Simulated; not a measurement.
# GaAs+ (doublet): one geometry, many settings at distance Ga1–As2 = 4.195 Å

What do other methods and options give for GaAs+ (doublet) at this geometry, and how long do they take?

The runs use an electronic-structure code, Gaussian basis; the settings change from run to run.

25 further runs of the same task are left out: 2 for a known fault of the program, 20 that didn't finish, 3 set aside as unsound or not needed. Runs told in other sessions of the task aren't counted.

**1. The geometry**

The geometry derives from a PBE0/def2-TZVP stationary point (not a proven minimum). One bond is set to the value named and the two fragments are kept rigid. No spin-orbit coupling is included. The filled d shell of Ga, As may be among the frozen orbitals whatever the setting's name suggests.

2 atoms, charge 1, spin multiplicity 2.

Atoms are counted from 1 here; the program's logs count them from 0.

No contacts short enough for the rule that draws bonds.

**2. CCSD(T)/cc-pVDZ**

File in.yaml:

```yaml
crystal:
  periodic: [false, false, false]
  atoms:
    - {symbol: Ga, position_ang: [0.000000, 0.000000, 0.000000]}
    - {symbol: As, position_ang: [0.000000, 0.000000, 4.195000]}
basis:
  gaussian: {orbitals: cc-pVDZ}
total_charge: 1
magnetization: {spin_polarized: true, initial_magnetization: 1}
hamiltonian: {xc: {name: PBE}}
correlation: {method: ccsd_t, electrons: outside_noble_gas}
```

Command:

```console
$ dft run in.yaml --threads 1 --pin off --events-out ev --progress --plain --max-ram 2393MiB
```

The log of the run:

```text
Functional definition: PBE
  name "PBE"
  cite "Perdew, Burke & Ernzerhof, Phys. Rev. Lett. 77, 3865 (1996) doi:10.1103/PhysRevLett.77.3865"
  parent pbe
  parameter kappa = 0.804
  parameter beta = 0.06672455060314922
  exchange = pbe_x(kappa = kappa, mu = beta*pi^2/3)
  correlation = pbe_c(beta = beta)
650 factors; integrals over basis functions are off by at most 2.6e-4 eV
mean field evaluation 1: about -113188.9952 eV, gradient 1.1e1 eV
mean field evaluation 2: about -113188.9916 eV, gradient 1.1e1 eV
mean field evaluation 4: about -113188.9523 eV, gradient 7.0e0 eV
mean field evaluation 8: about -113190.2091 eV, gradient 4.1e0 eV
mean field evaluation 16: about -113191.1054 eV, gradient 6.4e-1 eV
mean field evaluation 32: about -113190.4871 eV, gradient 2.1e-2 eV
mean field evaluation 64: about -113190.0074 eV, gradient 1.7e-4 eV
mean field evaluation 96: about -113186.4217 eV, gradient 1.0e1 eV
mean field evaluation 128: about -113190.9439 eV, gradient 1.9e0 eV
mean field evaluation 160: about -113191.0908 eV, gradient 5.9e-1 eV
mean field -113191.11982112 eV, -4159.6969297295 hartree, gradient 1.6e-6 eV, S^2 1.713488; 9 other end points of the search recorded, 0 dependent functions left out
28 core orbitals not correlated: weight in the atoms' cores, before any rotation towards them, 1.000 or more for the frozen orbitals, at most 0.000 for the correlated occupied ones
reference -113120.22001014 eV, -4157.0914097336 hartree; 4, 3 occupied and 22, 23 virtual orbitals, 650 factors
second order -2.14782867 eV of doubles, -0.30731510 eV of singles
cycle   1  -2.94192068 eV  change   -4.9e-1 eV  update   8.4e-2
cycle   2  -3.12565086 eV  change   -1.8e-1 eV  update   5.4e-2
cycle   3  -3.27272923 eV  change   -1.5e-1 eV  update   3.7e-2
cycle   4  -3.33957932 eV  change   -6.7e-2 eV  update   3.1e-2
cycle   5  -3.45904876 eV  change   -1.2e-1 eV  update   2.6e-2
cycle   6  -3.51435132 eV  change   -5.5e-2 eV  update   1.7e-2
cycle   7  -3.54056206 eV  change   -2.6e-2 eV  update   1.0e-2
cycle   8  -3.56217893 eV  change   -2.2e-2 eV  update   4.1e-3
cycle   9  -3.55497915 eV  change    7.2e-3 eV  update   2.5e-3
cycle  10  -3.55881533 eV  change   -3.8e-3 eV  update   1.8e-3
cycle  11  -3.55847080 eV  change    3.4e-4 eV  update   7.9e-4
cycle  12  -3.55828794 eV  change    1.8e-4 eV  update   3.9e-4
cycle  13  -3.55868740 eV  change   -4.0e-4 eV  update   3.1e-4
cycle  14  -3.55831177 eV  change    3.8e-4 eV  update   2.3e-4
cycle  15  -3.55840033 eV  change   -8.9e-5 eV  update   1.5e-4
cycle  16  -3.55837631 eV  change    2.4e-5 eV  update   9.3e-5
cycle  17  -3.55841719 eV  change   -4.1e-5 eV  update   5.2e-5
cycle  18  -3.55840622 eV  change    1.1e-5 eV  update   2.7e-5
cycle  19  -3.55840270 eV  change    3.5e-6 eV  update   1.5e-5
cycle  20  -3.55841457 eV  change   -1.2e-5 eV  update   1.2e-5
cycle  21  -3.55841598 eV  change   -1.4e-6 eV  update   8.2e-6
cycle  22  -3.55840740 eV  change    8.6e-6 eV  update   4.5e-6
cycle  23  -3.55840448 eV  change    2.9e-6 eV  update   2.1e-6
perturbative correction -0.34698493 eV, -0.0127514611 hartree
WARN: the results are in doubt because among natural orbitals the method converges to other amplitudes
Total energy: -113124.12539955 eV, -4157.2349301472 hartree
In doubt: among natural orbitals the method converges to other amplitudes
```

Run time: 16 s. Hardware: 1 thread of Arm Neoverse V2, shared host.

From the report: ⟨S²⟩ of the determinant 1.713 (pure doublet: 0.75); correlation -3.9054 eV; T1 0.075; largest double amplitude 0.31. The determinant of CCSD(T) (⟨S²⟩ 1.71) is far from a pure spin state, so its energy mixes those of several spin states; high orders of coupled cluster remove much of that, low ones don't. The orbitals are Kohn-Sham ones, so correlation energy and T1 don't compare with those on Hartree-Fock orbitals. The program marks this result as in doubt; its last lines say why.

**3. BCCD on UHF/cc-pVDZ**

in.yaml: that of step 2 with these lines changed.

```diff
@@ -9,3 +9,2 @@
 magnetization: {spin_polarized: true, initial_magnetization: 1}
-hamiltonian: {xc: {name: PBE}}
-correlation: {method: ccsd_t, electrons: outside_noble_gas}
+correlation: {method: bccd, electrons: valence}
```

Same command.

The log of the run:

```text
Functional definition: HF
  name "HF"
  cite "Fock, Z. Phys. 61, 126 (1930) doi:10.1007/BF01340294"
  parent pbe
  exchange = exact_x
  correlation = 0
650 factors; integrals over basis functions are off by at most 2.6e-4 eV
mean field evaluation 1: about -113119.7170 eV, gradient 6.1e0 eV
mean field evaluation 2: about -113119.7177 eV, gradient 6.1e0 eV
mean field evaluation 4: about -113120.0900 eV, gradient 5.3e-1 eV
mean field evaluation 8: about -113120.0939 eV, gradient 3.5e-6 eV
mean field evaluation 16: about -113120.0939 eV, gradient 1.5e-3 eV
mean field evaluation 32: about -113121.2004 eV, gradient 5.8e-1 eV
mean field evaluation 64: about -113116.4298 eV, gradient 1.4e1 eV
mean field evaluation 96: about -113120.0936 eV, gradient 9.6e-2 eV
mean field evaluation 128: about -113119.7408 eV, gradient 4.9e-1 eV
mean field evaluation 160: about -113121.2028 eV, gradient 2.3e-2 eV
mean field evaluation 192: about -113121.1375 eV, gradient 2.3e0 eV
mean field evaluation 224: about -113121.1729 eV, gradient 2.3e-6 eV
mean field evaluation 256: about -113121.1729 eV, gradient 9.0e-4 eV
mean field evaluation 288: about -113120.0927 eV, gradient 1.7e-1 eV
mean field evaluation 320: about -113119.7092 eV, gradient 1.6e-3 eV
mean field evaluation 352: about -113118.4875 eV, gradient 1.4e0 eV
mean field evaluation 384: about -113117.5797 eV, gradient 5.0e-3 eV
mean field evaluation 416: about -113121.1729 eV, gradient 5.4e-3 eV
mean field evaluation 448: about -113119.7092 eV, gradient 7.2e-3 eV
mean field evaluation 480: about -113119.4303 eV, gradient 3.5e-2 eV
mean field evaluation 512: about -113117.9333 eV, gradient 2.1e0 eV
mean field evaluation 544: about -113118.1815 eV, gradient 5.0e-1 eV
mean field evaluation 576: about -113118.2057 eV, gradient 1.1e0 eV
mean field evaluation 608: about -113117.8537 eV, gradient 2.4e0 eV
mean field evaluation 640: about -113118.0259 eV, gradient 9.0e-1 eV
mean field evaluation 672: about -113118.0031 eV, gradient 1.4e0 eV
mean field evaluation 704: about -113117.8516 eV, gradient 3.0e0 eV
mean field evaluation 736: about -113117.5273 eV, gradient 4.9e-1 eV
mean field evaluation 768: about -113117.5797 eV, gradient 1.4e-2 eV
mean field evaluation 800: about -113117.5140 eV, gradient 1.8e-1 eV
mean field evaluation 832: about -113119.7101 eV, gradient 7.3e-2 eV
mean field evaluation 864: about -113121.2050 eV, gradient 9.1e-3 eV
mean field evaluation 896: about -113114.3910 eV, gradient 1.1e1 eV
mean field evaluation 928: about -113119.7089 eV, gradient 5.8e-2 eV
mean field evaluation 960: about -113117.9854 eV, gradient 2.0e0 eV
mean field evaluation 992: about -113117.9028 eV, gradient 3.1e0 eV
mean field evaluation 1024: about -113117.5202 eV, gradient 5.0e-1 eV
mean field evaluation 1056: about -113117.5964 eV, gradient 5.4e0 eV
mean field evaluation 1088: about -113121.2047 eV, gradient 5.2e-2 eV
mean field evaluation 1120: about -113119.7885 eV, gradient 3.6e0 eV
mean field evaluation 1152: about -113119.6278 eV, gradient 4.6e0 eV
mean field evaluation 1184: about -113119.7092 eV, gradient 1.8e-3 eV
mean field evaluation 1216: about -113119.7092 eV, gradient 9.3e-4 eV
mean field evaluation 1248: about -113119.4304 eV, gradient 3.9e-3 eV
mean field evaluation 1280: about -113117.9565 eV, gradient 2.8e-1 eV
mean field evaluation 1312: about -113117.9783 eV, gradient 9.4e-3 eV
mean field evaluation 1344: about -113121.1717 eV, gradient 1.9e-2 eV
mean field -113121.20496878 eV, -4157.1276062961 hartree, gradient 4.5e-9 eV, S^2 1.779550; 20 other end points of the search recorded, 0 dependent functions left out
determinant -113121.20496878 eV, -4157.1276062961 hartree, with singles and doubles -113125.02528535 eV, -4157.2680003403 hartree
determinant -113121.17291530 eV, -4157.1264283525 hartree, with singles and doubles -113125.03402685 eV, -4157.2683215846 hartree
determinant -113120.09391523 eV, -4157.0867758311 hartree, with singles and doubles -113124.13748446 eV, -4157.2353742595 hartree
determinant -113119.70919022 eV, -4157.0726374477 hartree, with singles and doubles -113123.78422184 eV, -4157.2223920978 hartree
determinant -113119.43035334 eV, -4157.0623903816 hartree, with singles and doubles -113123.52512674 eV, -4157.2128705284 hartree
determinant -113117.97833620 eV, -4157.0090297358 hartree, with singles and doubles -113121.62138178 eV, -4157.1429091916 hartree
determinant -113117.95954573 eV, -4157.0083391987 hartree, with singles and doubles -113121.92530338 eV, -4157.1540781043 hartree
determinant -113117.93075207 eV, -4157.0072810513 hartree, with singles and doubles -113121.81594860 eV, -4157.1500593903 hartree
determinant -113117.92152704 eV, -4157.0069420378 hartree, with singles and doubles -113121.59220697 eV, -4157.1418370369 hartree
determinant -113121.20496878 eV, -4157.1276062961 hartree, with singles and doubles -113125.04766327 eV, -4157.2688227140 hartree
determinant -113121.17291530 eV, -4157.1264283525 hartree, with singles and doubles -113125.03586127 eV, -4157.2683889982 hartree
determinant -113120.09391523 eV, -4157.0867758311 hartree, with singles and doubles -113124.15278368 eV, -4157.2359364955 hartree
determinant -113119.70919022 eV, -4157.0726374477 hartree, with singles and doubles -113123.83734583 eV, -4157.2243443681 hartree
determinant -113119.43035334 eV, -4157.0623903816 hartree, with singles and doubles -113123.67923323 eV, -4157.2185338375 hartree
determinant -113117.97833620 eV, -4157.0090297358 hartree, with singles and doubles -113121.62068791 eV, -4157.1428836921 hartree
determinant -113117.92152704 eV, -4157.0069420378 hartree, with singles and doubles -113121.60392615 eV, -4157.1422677089 hartree
18 core orbitals not correlated: weight in the atoms' cores, before any rotation towards them, 1.000 or more for the frozen orbitals, at most 0.000 for the correlated occupied ones
reference -113121.20496878 eV, -4157.1276062961 hartree; 14, 13 occupied and 22, 23 virtual orbitals, 650 factors
second order -2.72360448 eV of doubles, -0.00000000 eV of singles
cycle   1  -3.84052635 eV  change    2.2e-3 eV  update   2.3e-3
cycle   2  -3.84141524 eV  change   -8.9e-4 eV  update   1.9e-3
cycle   3  -3.84897437 eV  change   -7.6e-3 eV  update   1.6e-3
cycle   4  -3.85250799 eV  change   -3.5e-3 eV  update   8.0e-4
cycle   5  -3.85381518 eV  change   -1.3e-3 eV  update   3.5e-4
cycle   6  -3.85391673 eV  change   -1.0e-4 eV  update   1.3e-4
cycle   7  -3.85399007 eV  change   -7.3e-5 eV  update   4.6e-5
cycle   8  -3.85401432 eV  change   -2.4e-5 eV  update   1.4e-5
cycle   9  -3.85402178 eV  change   -7.5e-6 eV  update   5.3e-6
WARN: the results are in doubt because among natural orbitals the method converges to other amplitudes
Total energy: -113125.05899056 eV, -4157.2692389842 hartree
In doubt: among natural orbitals the method converges to other amplitudes
```

Run time: 81 s. Hardware: 1 thread of Arm Neoverse V2, shared host.

From the report: ⟨S²⟩ of the determinant 1.780 (pure doublet: 0.75); correlation -3.8540 eV; largest double amplitude 0.30. The determinant of BCCD (⟨S²⟩ 1.78) is far from a pure spin state, so its energy mixes those of several spin states; that is harmless only where they are near-degenerate. Mind the lines of doubt at the end of the log.

(Continued in part 2 of 2.)
